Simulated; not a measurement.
**CH₃NOSi: Born-Oppenheimer dynamics**

Aim: follow CH₃NOSi for 20 steps with a Nosé-Hoover thermostat (500 K) and see how far bonds stretch and how energy moves between motion and potential.

Method: r2SCAN/6-31G* with D3(BJ) dispersion; program: unnamed code, Gaussian basis.

### 1 The relaxed structure

The geometry comes from an earlier relaxation with PBE0-D4 in a triple-zeta def2 set; it is a stationary point, not always the lowest conformer.

SMILES `O=C1N[SiH2]1`, 7 atoms, charge 0, spin multiplicity 1.

Atoms are counted from 1 here; the program's logs count them from 0.

Bond lengths: O1–C2 1.195 Å, C2–N3 1.356 Å, C2–Si4 1.871 Å, N3–Si4 1.741 Å, N3–H5 1.013 Å, Si4–H6 1.483 Å, Si4–H7 1.483 Å. Angles: O1–C2–N3 137.1°, O1–C2–Si4 159.9°, N3–C2–Si4 63.0°, C2–N3–Si4 73.1°, C2–N3–H5 130.4°, Si4–N3–H5 156.5°, C2–Si4–N3 43.9°, C2–Si4–H6 124.3°, C2–Si4–H7 124.3°, N3–Si4–H6 117.1°, N3–Si4–H7 117.1°, H6–Si4–H7 110.7°.

Coordinates:

```
O    -1.1103   -1.9794    0.1193
C    -0.5284   -0.9388    0.0445
N     0.5289   -0.3455    0.6521
Si   -0.0718    0.7811   -0.5319
H     1.1361   -0.6819    1.3891
H    -0.6957    2.0273   -0.0235
H     0.8026    1.0693   -1.6952
```

### 2 Dynamics

File in.yaml:

```yaml
crystal:
  periodic: [false, false, false]
  atoms:
    - {symbol: O, position_ang: [-1.110295, -1.979368, 0.119265]}
    - {symbol: C, position_ang: [-0.528431, -0.938820, 0.044467]}
    - {symbol: N, position_ang: [0.528862, -0.345489, 0.652053]}
    - {symbol: Si, position_ang: [-0.071785, 0.781136, -0.531912]}
    - {symbol: H, position_ang: [1.136140, -0.681917, 1.389100]}
    - {symbol: H, position_ang: [-0.695742, 2.027291, -0.023465]}
    - {symbol: H, position_ang: [0.802551, 1.069266, -1.695208]}
basis:
  gaussian: {orbitals: "6-31G*"}
magnetization: {spin_polarized: true, initial_magnetization: 0}
hamiltonian: {xc: {name: r2SCAN}, dispersion: d3bj}
md: {timestep: 2 fs, n_steps: 20, ensemble: nvt_nose_hoover, temperature: 500, initial_velocities: maxwell_boltzmann, seed: 528}
```

The run is started by

```console
$ dft run in.yaml --threads 2 --pin off --events-out ev --progress --plain --max-ram 4352MiB
```

Log:

```text
Warning: the engine holds no damping parameters fitted to this dispersion correction and functional, so the run takes those fitted to r2scan beside the three-body term, which d3bj leaves out (hamiltonian.dispersion, under Limitations)
Functional definition: r2SCAN
  name "r2SCAN"
  cite "Furness, Kaplan, Ning, Perdew & Sun, J. Phys. Chem. Lett. 11, 8208 (2020) doi:10.1021/acs.jpclett.0c02405"
  cite "Furness, Kaplan, Ning, Perdew & Sun, J. Phys. Chem. Lett. 11, 9248 (2020) doi:10.1021/acs.jpclett.0c03077"
  parent r2scan
  parameter k0 = 0.174
  parameter k1 = 0.065
  parameter a1 = 4.9479
  exchange = r2scan_x(k0 = k0, k1 = k1, a1 = a1)
  correlation = r2scan_c
812 factors; their error is unknown
mean field evaluation 1: about -12489.1604 eV, gradient 4.0e1 eV
mean field evaluation 2: about -12456.3524 eV, gradient 8.9e1 eV
mean field evaluation 4: about -12495.1455 eV, gradient 1.2e1 eV
mean field evaluation 8: about -12495.6934 eV, gradient 1.2e-1 eV
mean field evaluation 16: about -12495.6270 eV, gradient 3.8e-5 eV
mean field -12495.62704947 eV, -459.2058242278 hartree, gradient 3.8e-5 eV, S^2 0.000000; 0 other end points of the search recorded, 0 dependent functions left out
the calculation of the forces begins
reference -12495.62705859 eV, -459.2058245628 hartree; 19, 19 occupied and 51, 51 virtual orbitals, 812 factors
md step     0: t =     0.00 fs  T =   500.0 K  F+E_penalty+E_count = -12495.66047801 eV  E_kin = 0.323150 eV  conserved = -12495.33732801 eV  (32 SCF iters)
these checks for a lower state are left out or cut short: starts, cluster_reference, orbital_swaps, neighbouring_geometries, increment
812 factors; their error is unknown
mean field -12495.55703521 eV, -459.2032512512 hartree, gradient 5.8e-6 eV, S^2 0.000000; 0 other end points of the search recorded, 0 dependent functions left out
the calculation of the forces begins
reference -12495.55704431 eV, -459.2032515855 hartree; 19, 19 occupied and 51, 51 virtual orbitals, 812 factors
md step     1: t =     2.00 fs  T =   403.7 K  F+E_penalty+E_count = -12495.59048814 eV  E_kin = 0.260882 eV  conserved = -12495.32961127 eV  (35 SCF iters, 3 dispersion substeps)
these checks for a lower state are left out or cut short: starts, cluster_reference, orbital_swaps, neighbouring_geometries, increment
812 factors; their error is unknown
mean field -12495.45712945 eV, -459.1995797823 hartree, gradient 2.2e-5 eV, S^2 0.000000; 0 other end points of the search recorded, 0 dependent functions left out
the calculation of the forces begins
reference -12495.45713853 eV, -459.1995801160 hartree; 19, 19 occupied and 51, 51 virtual orbitals, 812 factors
md step     2: t =     4.00 fs  T =   261.9 K  F+E_penalty+E_count = -12495.49059501 eV  E_kin = 0.169241 eV  conserved = -12495.32139569 eV  (33 SCF iters, 3 dispersion substeps)
these checks for a lower state are left out or cut short: starts, cluster_reference, orbital_swaps, neighbouring_geometries, increment
812 factors; their error is unknown
mean field evaluation 32: about -12495.4861 eV, gradient 1.7e0 eV
mean field -12495.44112450 eV, -459.1989916112 hartree, gradient 1.1e-5 eV, S^2 0.000000; 0 other end points of the search recorded, 0 dependent functions left out
the calculation of the forces begins
reference -12495.44113355 eV, -459.1989919437 hartree; 19, 19 occupied and 51, 51 virtual orbitals, 812 factors
md step     3: t =     6.00 fs  T =   229.7 K  F+E_penalty+E_count = -12495.47459181 eV  E_kin = 0.148456 eV  conserved = -12495.32626223 eV  (34 SCF iters, 3 dispersion substeps)
these checks for a lower state are left out or cut short: starts, cluster_reference, orbital_swaps, neighbouring_geometries, increment
812 factors; their error is unknown
mean field -12495.45690321 eV, -459.1995714683 hartree, gradient 2.1e-5 eV, S^2 0.000000; 0 other end points of the search recorded, 0 dependent functions left out
the calculation of the forces begins
reference -12495.45691226 eV, -459.1995718007 hartree; 19, 19 occupied and 51, 51 virtual orbitals, 812 factors
md step     4: t =     8.00 fs  T =   250.9 K  F+E_penalty+E_count = -12495.49035477 eV  E_kin = 0.162152 eV  conserved = -12495.32847918 eV  (35 SCF iters, 3 dispersion substeps)
these checks for a lower state are left out or cut short: starts, cluster_reference, orbital_swaps, neighbouring_geometries, increment
812 factors; their error is unknown
mean field -12495.45005934 eV, -459.1993199604 hartree, gradient 6.6e-6 eV, S^2 0.000000; 0 other end points of the search recorded, 0 dependent functions left out
the calculation of the forces begins
reference -12495.45006844 eV, -459.1993202947 hartree; 19, 19 occupied and 51, 51 virtual orbitals, 812 factors
md step     5: t =    10.00 fs  T =   235.6 K  F+E_penalty+E_count = -12495.48348027 eV  E_kin = 0.152294 eV  conserved = -12495.33167860 eV  (35 SCF iters, 3 dispersion substeps)
these checks for a lower state are left out or cut short: starts, cluster_reference, orbital_swaps, neighbouring_geometries, increment
812 factors; their error is unknown
mean field -12495.39211895 eV, -459.1971906904 hartree, gradient 6.8e-6 eV, S^2 0.000000; 0 other end points of the search recorded, 0 dependent functions left out
the calculation of the forces begins
reference -12495.39212808 eV, -459.1971910260 hartree; 19, 19 occupied and 51, 51 virtual orbitals, 812 factors
md step     6: t =    12.00 fs  T =   161.3 K  F+E_penalty+E_count = -12495.42552339 eV  E_kin = 0.104253 eV  conserved = -12495.32199179 eV  (34 SCF iters, 3 dispersion substeps)
these checks for a lower state are left out or cut short: starts, cluster_reference, orbital_swaps, neighbouring_geometries, increment
812 factors; their error is unknown
mean field evaluation 64: about -12495.4022 eV, gradient 1.8e-3 eV
mean field -12495.40223294 eV, -459.1975623729 hartree, gradient 1.1e-5 eV, S^2 0.000000; 0 other end points of the search recorded, 0 dependent functions left out
the calculation of the forces begins
reference -12495.40224208 eV, -459.1975627088 hartree; 19, 19 occupied and 51, 51 virtual orbitals, 812 factors
md step     7: t =    14.00 fs  T =   170.6 K  F+E_penalty+E_count = -12495.43565019 eV  E_kin = 0.110258 eV  conserved = -12495.32636481 eV  (36 SCF iters, 3 dispersion substeps)
these checks for a lower state are left out or cut short: starts, cluster_reference, orbital_swaps, neighbouring_geometries, increment
812 factors; their error is unknown
mean field -12495.43427404 eV, -459.1987398613 hartree, gradient 1.4e-5 eV, S^2 0.000000; 0 other end points of the search recorded, 0 dependent functions left out
the calculation of the forces begins
reference -12495.43428316 eV, -459.1987401967 hartree; 19, 19 occupied and 51, 51 virtual orbitals, 812 factors
md step     8: t =    16.00 fs  T =   218.5 K  F+E_penalty+E_count = -12495.46770923 eV  E_kin = 0.141212 eV  conserved = -12495.32783231 eV  (35 SCF iters, 3 dispersion substeps)
these checks for a lower state are left out or cut short: starts, cluster_reference, orbital_swaps, neighbouring_geometries, increment
812 factors; their error is unknown
mean field -12495.44795699 eV, -459.1992427006 hartree, gradient 1.1e-5 eV, S^2 0.000000; 0 other end points of the search recorded, 0 dependent functions left out
the calculation of the forces begins
reference -12495.44796612 eV, -459.1992430360 hartree; 19, 19 occupied and 51, 51 virtual orbitals, 812 factors
md step     9: t =    18.00 fs  T =   235.9 K  F+E_penalty+E_count = -12495.48137113 eV  E_kin = 0.152490 eV  conserved = -12495.33070689 eV  (34 SCF iters, 3 dispersion substeps)
these checks for a lower state are left out or cut short: starts, cluster_reference, orbital_swaps, neighbouring_geometries, increment
812 factors; their error is unknown
mean field -12495.41605141 eV, -459.1980701922 hartree, gradient 1.3e-5 eV, S^2 0.000000; 0 other end points of the search recorded, 0 dependent functions left out
the calculation of the forces begins
reference -12495.41606054 eV, -459.1980705275 hartree; 19, 19 occupied and 51, 51 virtual orbitals, 812 factors
md step    10: t =    20.00 fs  T =   195.7 K  F+E_penalty+E_count = -12495.44941978 eV  E_kin = 0.126481 eV  conserved = -12495.32528958 eV  (34 SCF iters, 3 dispersion substeps)
these checks for a lower state are left out or cut short: starts, cluster_reference, orbital_swaps, neighbouring_geometries, increment
812 factors; their error is unknown
mean field -12495.40360917 eV, -459.1976129483 hartree, gradient 1.2e-5 eV, S^2 0.000000; 0 other end points of the search recorded, 0 dependent functions left out
the calculation of the forces begins
reference -12495.40361828 eV, -459.1976132832 hartree; 19, 19 occupied and 51, 51 virtual orbitals, 812 factors
md step    11: t =    22.00 fs  T =   179.5 K  F+E_penalty+E_count = -12495.43695261 eV  E_kin = 0.116026 eV  conserved = -12495.32379566 eV  (36 SCF iters, 3 dispersion substeps)
these checks for a lower state are left out or cut short: starts, cluster_reference, orbital_swaps, neighbouring_geometries, increment
812 factors; their error is unknown
mean field evaluation 96: about -12495.5042 eV, gradient 1.4e-2 eV
mean field -12495.43776426 eV, -459.1988681246 hartree, gradient 2.4e-5 eV, S^2 0.000000; 0 other end points of the search recorded, 0 dependent functions left out
the calculation of the forces begins
reference -12495.43777337 eV, -459.1988684592 hartree; 19, 19 occupied and 51, 51 virtual orbitals, 812 factors
md step    12: t =    24.00 fs  T =   232.6 K  F+E_penalty+E_count = -12495.47111626 eV  E_kin = 0.150313 eV  conserved = -12495.32431288 eV  (35 SCF iters, 3 dispersion substeps)
these checks for a lower state are left out or cut short: starts, cluster_reference, orbital_swaps, neighbouring_geometries, increment
812 factors; their error is unknown
mean field -12495.51279639 eV, -459.2016255044 hartree, gradient 6.8e-6 eV, S^2 0.000000; 0 other end points of the search recorded, 0 dependent functions left out
the calculation of the forces begins
reference -12495.51280553 eV, -459.2016258405 hartree; 19, 19 occupied and 51, 51 virtual orbitals, 812 factors
md step    13: t =    26.00 fs  T =   343.2 K  F+E_penalty+E_count = -12495.54616065 eV  E_kin = 0.221797 eV  conserved = -12495.32885039 eV  (35 SCF iters, 3 dispersion substeps)
these checks for a lower state are left out or cut short: starts, cluster_reference, orbital_swaps, neighbouring_geometries, increment
812 factors; their error is unknown
mean field -12495.55499033 eV, -459.2031761034 hartree, gradient 8.8e-6 eV, S^2 0.000000; 0 other end points of the search recorded, 0 dependent functions left out
the calculation of the forces begins
reference -12495.55499956 eV, -459.2031764425 hartree; 19, 19 occupied and 51, 51 virtual orbitals, 812 factors
md step    14: t =    28.00 fs  T =   401.2 K  F+E_penalty+E_count = -12495.58836317 eV  E_kin = 0.259273 eV  conserved = -12495.33490640 eV  (34 SCF iters, 3 dispersion substeps)
these checks for a lower state are left out or cut short: starts, cluster_reference, orbital_swaps, neighbouring_geometries, increment
812 factors; their error is unknown
mean field -12495.49252996 eV, -459.2008807269 hartree, gradient 8.0e-6 eV, S^2 0.000000; 0 other end points of the search recorded, 0 dependent functions left out
the calculation of the forces begins
reference -12495.49253925 eV, -459.2008810683 hartree; 19, 19 occupied and 51, 51 virtual orbitals, 812 factors
md step    15: t =    30.00 fs  T =   321.6 K  F+E_penalty+E_count = -12495.52592884 eV  E_kin = 0.207862 eV  conserved = -12495.32522172 eV  (35 SCF iters, 3 dispersion substeps)
these checks for a lower state are left out or cut short: starts, cluster_reference, orbital_swaps, neighbouring_geometries, increment
812 factors; their error is unknown
mean field evaluation 128: about -12495.4534 eV, gradient 2.6e-5 eV
mean field -12495.45340369 eV, -459.1994428632 hartree, gradient 2.6e-5 eV, S^2 0.000000; 0 other end points of the search recorded, 0 dependent functions left out
the calculation of the forces begins
reference -12495.45341297 eV, -459.1994432043 hartree; 19, 19 occupied and 51, 51 virtual orbitals, 812 factors
md step    16: t =    32.00 fs  T =   264.0 K  F+E_penalty+E_count = -12495.48683339 eV  E_kin = 0.170629 eV  conserved = -12495.32450315 eV  (35 SCF iters, 3 dispersion substeps)
these checks for a lower state are left out or cut short: starts, cluster_reference, orbital_swaps, neighbouring_geometries, increment
812 factors; their error is unknown
mean field -12495.45673196 eV, -459.1995651746 hartree, gradient 2.4e-5 eV, S^2 0.000000; 0 other end points of the search recorded, 0 dependent functions left out
the calculation of the forces begins
reference -12495.45674118 eV, -459.1995655136 hartree; 19, 19 occupied and 51, 51 virtual orbitals, 812 factors
md step    17: t =    34.00 fs  T =   264.6 K  F+E_penalty+E_count = -12495.49016367 eV  E_kin = 0.171004 eV  conserved = -12495.32856099 eV  (33 SCF iters, 3 dispersion substeps)
these checks for a lower state are left out or cut short: starts, cluster_reference, orbital_swaps, neighbouring_geometries, increment
812 factors; their error is unknown
mean field -12495.43699348 eV, -459.1988397989 hartree, gradient 6.4e-6 eV, S^2 0.000000; 0 other end points of the search recorded, 0 dependent functions left out
the calculation of the forces begins
reference -12495.43700265 eV, -459.1988401361 hartree; 19, 19 occupied and 51, 51 virtual orbitals, 812 factors
812 factors; their error is unknown
mean field evaluation 160: about -12495.4370 eV, gradient 2.3e-4 eV
mean field -12495.43699348 eV, -459.1988397989 hartree, gradient 1.4e-5 eV, S^2 0.000000; 1 other end points of the search recorded, 0 dependent functions left out
the calculation of the forces begins
reference -12495.43700265 eV, -459.1988401361 hartree; 19, 19 occupied and 51, 51 virtual orbitals, 812 factors
md step    18: t =    36.00 fs  T =   232.8 K  F+E_penalty+E_count = -12495.47038808 eV  E_kin = 0.150455 eV  conserved = -12495.33043823 eV  (33 SCF iters, 3 dispersion substeps)
these checks for a lower state are left out or cut short: starts, cluster_reference, orbital_swaps, neighbouring_geometries, increment
812 factors; their error is unknown
mean field -12495.38498418 eV, -459.1969284925 hartree, gradient 6.2e-6 eV, S^2 0.000000; 0 other end points of the search recorded, 0 dependent functions left out
the calculation of the forces begins
reference -12495.38499332 eV, -459.1969288284 hartree; 19, 19 occupied and 51, 51 virtual orbitals, 812 factors
md step    19: t =    38.00 fs  T =   170.0 K  F+E_penalty+E_count = -12495.41834169 eV  E_kin = 0.109873 eV  conserved = -12495.31992912 eV  (37 SCF iters, 3 dispersion substeps)
these checks for a lower state are left out or cut short: starts, cluster_reference, orbital_swaps, neighbouring_geometries, increment
812 factors; their error is unknown
mean field -12495.42631136 eV, -459.1984472383 hartree, gradient 6.7e-6 eV, S^2 0.000000; 0 other end points of the search recorded, 0 dependent functions left out
the calculation of the forces begins
reference -12495.42632046 eV, -459.1984475729 hartree; 19, 19 occupied and 51, 51 virtual orbitals, 812 factors
812 factors; their error is unknown
mean field evaluation 192: about -12495.4263 eV, gradient 7.7e-4 eV
mean field -12495.42631136 eV, -459.1984472383 hartree, gradient 1.5e-5 eV, S^2 0.000000; 1 other end points of the search recorded, 0 dependent functions left out
the calculation of the forces begins
reference -12495.42632046 eV, -459.1984475729 hartree; 19, 19 occupied and 51, 51 virtual orbitals, 812 factors
md step    20: t =    40.00 fs  T =   226.8 K  F+E_penalty+E_count = -12495.45965885 eV  E_kin = 0.146587 eV  conserved = -12495.32554872 eV  (34 SCF iters, 3 dispersion substeps)
Total energy: -12495.45966795 eV, -459.1996730704 hartree
Atom 0 at    -1.101389    -1.989532     0.113397 Å, force     0.494065     1.139056    -0.469111 eV/Å
Atom 1 at    -0.496047    -0.923553     0.054768 Å, force    -2.456086    -3.073774     0.293471 eV/Å
Atom 2 at     0.516107    -0.384442     0.685738 Å, force     1.507717     2.171747     0.270780 eV/Å
Atom 3 at    -0.100501     0.802135    -0.542930 Å, force     1.206524     0.389821    -0.130975 eV/Å
Atom 4 at     1.256783    -0.737456     1.299746 Å, force    -0.367092    -0.182079    -0.141812 eV/Å
Atom 5 at    -0.459979     2.226553    -0.150920 Å, force    -0.060038    -0.594444     0.095931 eV/Å
Atom 6 at     0.896236     0.861177    -1.669110 Å, force    -0.325090     0.149672     0.081716 eV/Å
Dipole moment:     0.454276     0.578477     0.075319 e Å
```

Wall time 57 s (2 threads of Arm Neoverse V2, shared host).

### 3 The trajectory

Step by step, with energies from the first frame:

| time (fs) | T (K) | potential (meV) | conserved (meV) | C2–N3 (Å) |
| --- | --- | --- | --- | --- |
| 0.0 | 500 | 0.0 | 0.00 | 1.356 |
| 2.0 | 404 | 70.0 | 7.72 | 1.334 |
| 4.0 | 262 | 169.9 | 15.93 | 1.324 |
| 6.0 | 230 | 185.9 | 11.07 | 1.334 |
| 8.0 | 251 | 170.1 | 8.85 | 1.360 |
| 10.0 | 236 | 177.0 | 5.65 | 1.391 |
| 12.0 | 161 | 235.0 | 15.34 | 1.419 |
| 14.0 | 171 | 224.8 | 10.96 | 1.438 |
| 16.0 | 218 | 192.8 | 9.50 | 1.441 |
| 18.0 | 236 | 179.1 | 6.62 | 1.431 |
| 20.0 | 196 | 211.1 | 12.04 | 1.415 |
| 22.0 | 180 | 223.5 | 13.53 | 1.400 |
| 24.0 | 233 | 189.4 | 13.02 | 1.388 |
| 26.0 | 343 | 114.3 | 8.48 | 1.378 |
| 28.0 | 401 | 72.1 | 2.42 | 1.369 |
| 30.0 | 322 | 134.5 | 12.11 | 1.357 |
| 32.0 | 264 | 173.6 | 12.82 | 1.338 |
| 34.0 | 265 | 170.3 | 8.77 | 1.314 |
| 36.0 | 233 | 190.1 | 6.89 | 1.293 |
| 38.0 | 170 | 242.1 | 17.40 | 1.290 |
| 40.0 | 227 | 200.8 | 11.78 | 1.309 |

Positions (Å) and forces (eV/Å) at 40.0 fs:

```xyz
7

O    -1.101   -1.990    0.113    0.494    1.139   -0.469
C    -0.496   -0.924    0.055   -2.456   -3.074    0.293
N     0.516   -0.384    0.686    1.508    2.172    0.271
Si   -0.101    0.802   -0.543    1.207    0.390   -0.131
H     1.257   -0.737    1.300   -0.367   -0.182   -0.142
H    -0.460    2.227   -0.151   -0.060   -0.594    0.096
H     0.896    0.861   -1.669   -0.325    0.150    0.082
```

### 4 What came out

```
                              quantity                          value
                                length             20 steps of 2.0 fs
     temperature, first and last frame                     500, 227 K
              temperature, second half  mean 257 K, from 170 to 401 K
                swing of the potential                        242 meV
largest change of the conserved energy                      17.40 meV
                        range of C2–N3               1.290 to 1.441 Å
```

From 500 K at the start the temperature swings between 161 and 500 K: with 7 atoms it has no steady value yet; starting near a minimum, about half of the kinetic energy flows into the potential. The conserved energy moves by 17.40 meV, 7.2 % of the potential's swing. C2–N3 swings most, by 0.15 Å; no bond breaks. A run of 40 fs gives no averages.
